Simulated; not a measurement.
# Mn3InC (Pm-3m): probes of nuclei, edges and cores

Aim: for Mn3InC (Pm-3m) in the cell below, make these runs: field gradients and densities at the nuclei; the cell as listed in the source.

Program: an electronic-structure code. Level of theory: DFT r²SCAN, scalar-relativistic, plane waves, PAW. These are calculated values, not measurements.

**1. Starting point**

It takes space group Pm-3m (No. 221, cubic). The conventional cell has a = 4.073 Å, b = 4.073 Å, c = 4.073 Å, α = 90.00°, β = 90.00°, γ = 90.00°. Around Mn (site symmetry 4/mmm) lie 2 C at 2.04 Å. Around In (site symmetry m-3m) lie 12 Mn at 2.88 Å. C (site symmetry m-3m) is surrounded by 6 Mn at 2.04 Å.

As a file:

```xyz
5
Lattice="4.0730 0.0000 0.0000 0.0000 4.0730 0.0000 0.0000 0.0000 4.0730" Properties=species:S:1:pos:R:3 pbc="T T T"
Mn    2.0365    0.0000    0.0000
Mn    0.0000    0.0000    2.0365
Mn    0.0000    2.0365    0.0000
In    2.0365    2.0365    2.0365
C     0.0000    0.0000    0.0000
```

An earlier run at r²SCAN left this cell at 13.514 Å³/atom and 0.00 GPa (10×10×10 mesh).

**2. Field gradients and densities at the nuclei**

input.yaml reads:

```yaml
crystal:
  lattice:
    - [4.073002731, 0.0, 0.0]
    - [0.0, 4.073002731, 0.0]
    - [0.0, 0.0, 4.073002731]
  atoms:
    - { symbol: Mn, position: [0.5, 0.0, 0.0], spin: 3.4 }
    - { symbol: Mn, position: [0.0, 0.0, 0.5], spin: 3.4 }
    - { symbol: Mn, position: [0.0, 0.5, 0.0], spin: 3.4 }
    - { symbol: In, position: [0.5, 0.5, 0.5] }
    - { symbol: C, position: [0.0, 0.0, 0.0] }
basis:
  ecutwfc: 500
  ecutrho_ratio: 4
kpoints:
  mp_grid: { grid: [10, 10, 10] }
hamiltonian:
  xc: r2scan
scf:
  occupations: { method: gaussian, width: 0.05 }
output:
  forces: true
  stress: true
  eigenvalues: true
  populations: true
  efg:
    contact_densities: true
    quadrupole_moments_barn: { Mn: 0.33, In: 0.772 }
magnetization:
  spin_polarized: true
checkpoint:
  read: start.run
  write: ck
  compress: false
  write_wavefunctions: false
  write_every: 100000
```

It reads its starting density from start.run, saved by an earlier run on this cell.

The run is started by

```bash
$ dft run input.yaml --threads 2 --pin off --max-ram 5120MiB --backend cpu --events-out ev --progress --plain --runs-dir out
```

What it wrote:

```text
Warning: RAYON_NUM_THREADS=2 ignored (pool sized by the plan → 2); use --threads N
In: output.efg is read without spin–orbit coupling, which moves field gradients at and beside such atoms by some per cent and up to a factor of two; PAW files take it under magnetization.noncollinear and magnetization.spin_orbit
Engine: dft, x86_64-unknown-linux-gnu
Pseudopotentials: kind: paw
Pseudopotential: Mn, paw, valence charge 15, recommended cutoff 500 eV (meta_gga), Mn.paw
Pseudopotential: In, paw, valence charge 13, recommended cutoff 500 eV (meta_gga), In.paw
Pseudopotential: C, paw, valence charge 4, recommended cutoff 500 eV (meta_gga), C.paw
Functional definition: r2SCAN
  parameter k0 = 0.174
  parameter k1 = 0.065
  parameter a1 = 4.9479
  exchange = r2scan_x(k0 = k0, k1 = k1, a1 = a1)
  correlation = r2scan_c
Crystal: 5 atoms, lattice volume = 67.568 Å³
Basis set: ecut = 500 eV, 1743 PW (Γ), exchange–correlation on 120×120×120 points (64 copies of the dense FFT grid, shifted against one another)
Bands: 44, of which v1, the nominal top of the filled ones, is band 31 counted from 1 (30 counted from 0)
Symmetry: 48 space group operations
Space group: Pm-3m (ITA 221), of the structure as read, at distance tolerance 4.1e-5 Å
Magnetic group: BNS 221.92 (UNI 1594), of the structure as read, at distance tolerance 4.1e-5 Å
k-points: 56 of 1000
Non-local potential: Mn, projectors of the file, l = 0: 3, l = 1: 2, l = 2: 3, l = 3: 1
Non-local potential: In, projectors of the file, l = 0: 2, l = 1: 2, l = 2: 2, l = 3: 2
Non-local potential: C, projectors of the file, l = 0: 2, l = 1: 2, l = 2: 1
PAW form: soft (Blöchl's): semilocal exchange-correlation on the pseudo side does not see the compensation charge
PAW frozen core: Mn, regenerated for the run's functional (the file was generated under x = pbe(κ = 0.804, μ = 0.2195149727645171), c = pbe(β = 0.06672455060314922))
PAW frozen core: In, regenerated for the run's functional (the file was generated under x = pbe(κ = 0.804, μ = 0.2195149727645171), c = pbe(β = 0.06672455060314922))
PAW frozen core: C, regenerated for the run's functional (the file was generated under x = pbe(κ = 0.804, μ = 0.2195149727645171), c = pbe(β = 0.06672455060314922))
PAW one-centre angular grid: Mn, 590 points (default); XC on 160 Gauss nodes
PAW one-centre angular grid: In, 590 points (default); XC on 289 of its mesh's 2783 points in the sphere
PAW one-centre angular grid: C, 302 points (default); XC on 239 of its mesh's 2573 points in the sphere
Initial density: read from a saved state, or passed on in memory by an earlier SCF of this step, an earlier step, the calling program or the single point that the run made first
Stability of the state it starts from, as read at its close in the collinear treatment: not read, because the mixer in use, unlike msr1, does not test its closes by its own steps (another_mixer); its run was given moments
Starting moments: Σ|m| = 10.2 μB on 3 of 5 sites; this step starts from the density that it was given
Initial wavefunctions: pseudopotential atomic-orbital guess
Functional: x = r2scan, c = r2scan; τ floored in thin density (d = 2e-4 eV/Å³)
iter 1 solved again at ethr=2.48e-8 eV; its pass at ethr=3.10e-3 eV (dr2=1.54e-5 eV) is discarded
SCF iter   1: F=—  HF=-17576.052097 eV  |F-HF|=—  |Δ(HF+E_count)|=         —  Δρ=1.79e-6 (↑1.61e-6 ↓1.79e-6)  dr2=8.16e-9  dr2_τ=1.01e-10  dr2_m=2.71e-11  M=9.938 μB ∫|m|=11.182 μB  β_m=1.20  ethr=2.48e-8  ⟨swp⟩=3.6  Hψ=32781  notcnv=0
preconditioner: auto → Kerker (q_TF=auto, 2.689 Å⁻¹)  [metal: Δε(μ)=0.012 eV  Ē_g=11.356 eV  σ=0.050 eV  W_gap=0.13  n_scr=26 (ndim 8)  ℏωp=27.8 eV  f_vac=0.000  D(μ)=2.17/eV (n_scr^D=18)]
spin=Collinear: Kerker preconditioning applied to the charge; magnetization (m = ρ↑ − ρ↓) channel mixes plain (no charge-response kernel on spin).
SCF iter   2: F=-17576.052097 eV  HF=-17576.052097 eV  |F-HF|=6.77e-10  |Δ(HF+E_count)|=   4.35e-8  Δρ=1.19e-6 (↑1.19e-6 ↓1.12e-6)  dr2=3.35e-9  dr2_τ=2.68e-11  dr2_m=1.74e-11  M=9.938 μB ∫|m|=11.182 μB  ethr=1.32e-11  ⟨swp⟩=6.3  Hψ=18338  notcnv=0
SCF 1 converged in 2 iterations: F = -17576.052097 eV  dr2 = 3.35e-9
this state was not tested for a lower state beside it, because the mixer in use, unlike msr1, does not test its closes by its own steps (another_mixer; see scf.mixing.algorithm and scf.lower_state_search)
SCF converged after 2 iterations
Magnetization: 9.9379 μB (35.9689 up, 26.0311 down)
Absolute magnetization: 11.1885 μB (∫|ρ↑−ρ↓|, with the PAW one-centre terms)
Spin contamination: 0.3975 ħ² per cell (⟨S²⟩ above its minimum at these occupations)
Per-site moments (μB) at R_I (Å): [(3.0889363443353934, 0.8400568132687499), (3.088936344335395, 0.8400568132687499), (3.0889363443353934, 0.8400568132687499), (-0.18252609353333066, 1.1880197384885889), (-0.21450818644168732, 0.8400568132687499)]
Free energy (F): -17576.052097 eV
Harris-Foulkes:  -17576.052097 eV  (|F-HF|=6.77e-10)
Internal energy: -17576.049387 eV  (E = F + TS)
E sigma→0 (E₀):  -17576.050742 eV
Entropy (-TS):   -0.002710 eV (-0.542 meV/atom)
Fermi energy:    15.328571 eV
--- Per-component energies (eV) ---
  E_band       = -718.710943
  E_kinetic    = 1243.330185
  E_local      = -6865.649477  (includes V_loc(G=0)·N_el)
  E_nonlocal   = 1136.947070
  E_hartree    = 2827.919301
  E_xc         = -576.151902
  E_vxc        = -654.976732  (∫ρ·V_xc dr)
  E_paw        = -8225.858136  (= ΣΔE_a)
  E_vpaw       = -1278.268743  (= ΣTr[D̂ρ^β])
  E_aug_tail   = -0.000003  (compensation charges beyond the density's cutoff)
  E_vtau       = 44.065777  (kinetic-family band-sum trace: ∫τ·v_τ [+ j·A + Jᵃ·Aᵃ] dr)
  E_ewald      = -7116.678067
  E_core_change = 0.091643  (= ΣΔE_core)
  E_smearing   = -0.002710  (= −TS)
  E_closure    = 0.000000  (closes the sum)
  Σ components = -17576.052097   (vs F -17576.052097, Δ=0.00e0)
--- Forces (eV/Å), atoms counted from 1 ---
  atom   1  Mn     0.00000000     0.00000000    -0.00000000
  atom   2  Mn     0.00000000     0.00000000    -0.00000000
  atom   3  Mn     0.00000000    -0.00000000    -0.00000000
  atom   4  In    -0.00000000     0.00000000     0.00000000
  atom   5  C      0.00000000     0.00000000     0.00000000
  max |Σ_I F_I| component: 6.94e-29 eV/Å
--- Stress (GPa, compression-positive) ---
       -0.005244      -0.000000       0.000000
        0.000000      -0.005244       0.000000
        0.000000       0.000000      -0.005244
  P = ⅓ Tr σ = -0.0052 GPa (-0.052 kbar)
--- PAW observables at the nuclei: V_zz in 10²¹ V/m², potentials from the cell's mean, atoms counted from 1 ---
  atom   1  Mn V_zz =    -8.656377   η = 0.0000   by run symmetry: allowed   C_q = -69.0724 MHz
            electrostatic potential = -3034.928060 V   contact ρ = 87699.709628 e/Å³   contact ρ_s (e/Å³): all electrons -1.798594, valence +5.887064
  atom   2  Mn V_zz =    -8.656377   η = 0.0000   by run symmetry: allowed   C_q = -69.0724 MHz
            electrostatic potential = -3034.928060 V   contact ρ = 87699.709628 e/Å³   contact ρ_s (e/Å³): all electrons -1.798594, valence +5.887064
  atom   3  Mn V_zz =    -8.656377   η = 0.0000   by run symmetry: allowed   C_q = -69.0724 MHz
            electrostatic potential = -3034.928060 V   contact ρ = 87699.709628 e/Å³   contact ρ_s (e/Å³): all electrons -1.798594, valence +5.887064
  atom   4  In V_zz =    -0.000000   η = 0.0000   by run symmetry: forbidden   C_q = -0.0000 MHz
            electrostatic potential = -7944.052585 V   contact ρ = 1132272.825589 e/Å³   contact ρ_s (e/Å³): all electrons -11.547551, valence -10.750627
  atom   5  C  V_zz =    +0.000000   η = 0.0000   by run symmetry: forbidden
            electrostatic potential = -422.242241 V   contact ρ = 866.759283 e/Å³   contact ρ_s (e/Å³): all electrons -0.915916, valence -1.096567
--- Band table (eV; the first three rows and the last of 112) ---
  k-point 0 ↑: bands = ["-69.5552", "-69.5321", "-69.5321", "-37.1033", "-37.1033", "-37.1033", "-37.0664", "-37.0664", "-37.0664", "-36.9257", "-36.9257", "-36.9257", "-0.0390", "-0.0390", "0.0009", "0.0009", "0.0009", "1.5789", "6.6703", "10.8034", "10.8034", "10.8034", "10.9919", "10.9919", "11.7279", "11.7279", "11.7279", "12.5602", "12.5602", "12.5602", "12.9868", "12.9868", "13.2686", "13.4672", "13.4672", "13.4672", "16.7524", "17.9667", "17.9667", "17.9667", "19.9006", "19.9006", "24.3395", "24.6201"]
  k-point 1 ↑: bands = ["-69.5547", "-69.5326", "-69.5321", "-37.1020", "-37.1020", "-37.1016", "-37.0668", "-37.0668", "-37.0665", "-36.9275", "-36.9265", "-36.9265", "-0.0370", "-0.0304", "0.0010", "0.0010", "0.0015", "1.6421", "6.7195", "10.7780", "10.7780", "10.8150", "10.8378", "11.0427", "11.4427", "11.6138", "11.6138", "12.5428", "12.5971", "12.5971", "12.9863", "13.0160", "13.2321", "13.4673", "13.5898", "13.5898", "16.7845", "17.7742", "18.0442", "18.0442", "19.9302", "20.4075", "24.2181", "24.3696"]
  k-point 2 ↑: bands = ["-69.5533", "-69.5341", "-69.5321", "-37.0986", "-37.0986", "-37.0972", "-37.0680", "-37.0680", "-37.0668", "-36.9325", "-36.9287", "-36.9287", "-0.0316", "-0.0078", "0.0013", "0.0013", "0.0032", "1.8184", "6.8427", "10.2645", "10.7088", "10.7088", "10.8466", "11.1371", "11.1875", "11.4044", "11.4044", "12.4963", "12.6069", "12.6069", "12.8244", "12.9813", "13.1281", "13.4675", "13.9252", "13.9252", "16.8710", "17.5270", "18.2346", "18.2346", "20.0245", "21.5338", "23.3481", "23.8403"]
  k-point 55 ↓: bands = ["-64.7133", "-64.7133", "-64.7133", "-32.5597", "-32.3488", "-32.3488", "-32.1919", "-32.1919", "-32.1919", "-32.0786", "-32.0786", "-32.0786", "-0.0928", "-0.0928", "-0.0928", "0.0589", "0.0589", "3.6330", "9.1425", "9.2626", "9.2626", "9.2626", "12.3042", "12.3042", "12.3042", "15.6148", "15.6148", "15.6148", "16.1559", "16.1559", "16.1559", "17.2434", "17.2434", "18.1745", "18.1745", "18.1745", "18.9886", "19.6066", "19.6066", "19.6066", "25.4630", "25.4880", "25.4880", "25.4880"]
--- Löwdin populations: 5 sites ---
  site symbol       q [e]    m [muB]
     0     Mn     14.1578     3.5823
     1     Mn     14.1578     3.5823
     2     Mn     14.1578     3.5823
     3     In     14.0992    -0.4870
     4      C      5.0851    -0.2996
  spilling = 0.005518 (of n_electrons = 62.000000)
```

Run time: 25 s. Hardware: 2 threads of Intel Xeon Platinum 8259CL at 2.50GHz (Skylake/Cascade Lake), shared host; peak memory 0.82 GiB.

Read off: volume 13.514 Å³/atom, pressure -0.01 GPa, metallic, moments in the atoms' spheres Mn 3.09; In -0.18; C -0.21 μB.

```
site  Vzz (10²¹ V/m²)     η  isotope  CQ (MHz)
 Mn1           -8.656  0.00     55Mn    -69.07
 Mn2           -8.656  0.00     55Mn    -69.07
 Mn3           -8.656  0.00     55Mn    -69.07
 In4            0.000  0.00    115In      0.00
  C5            0.000  0.00        -         -
```

(Continued in part 2 of 2.)
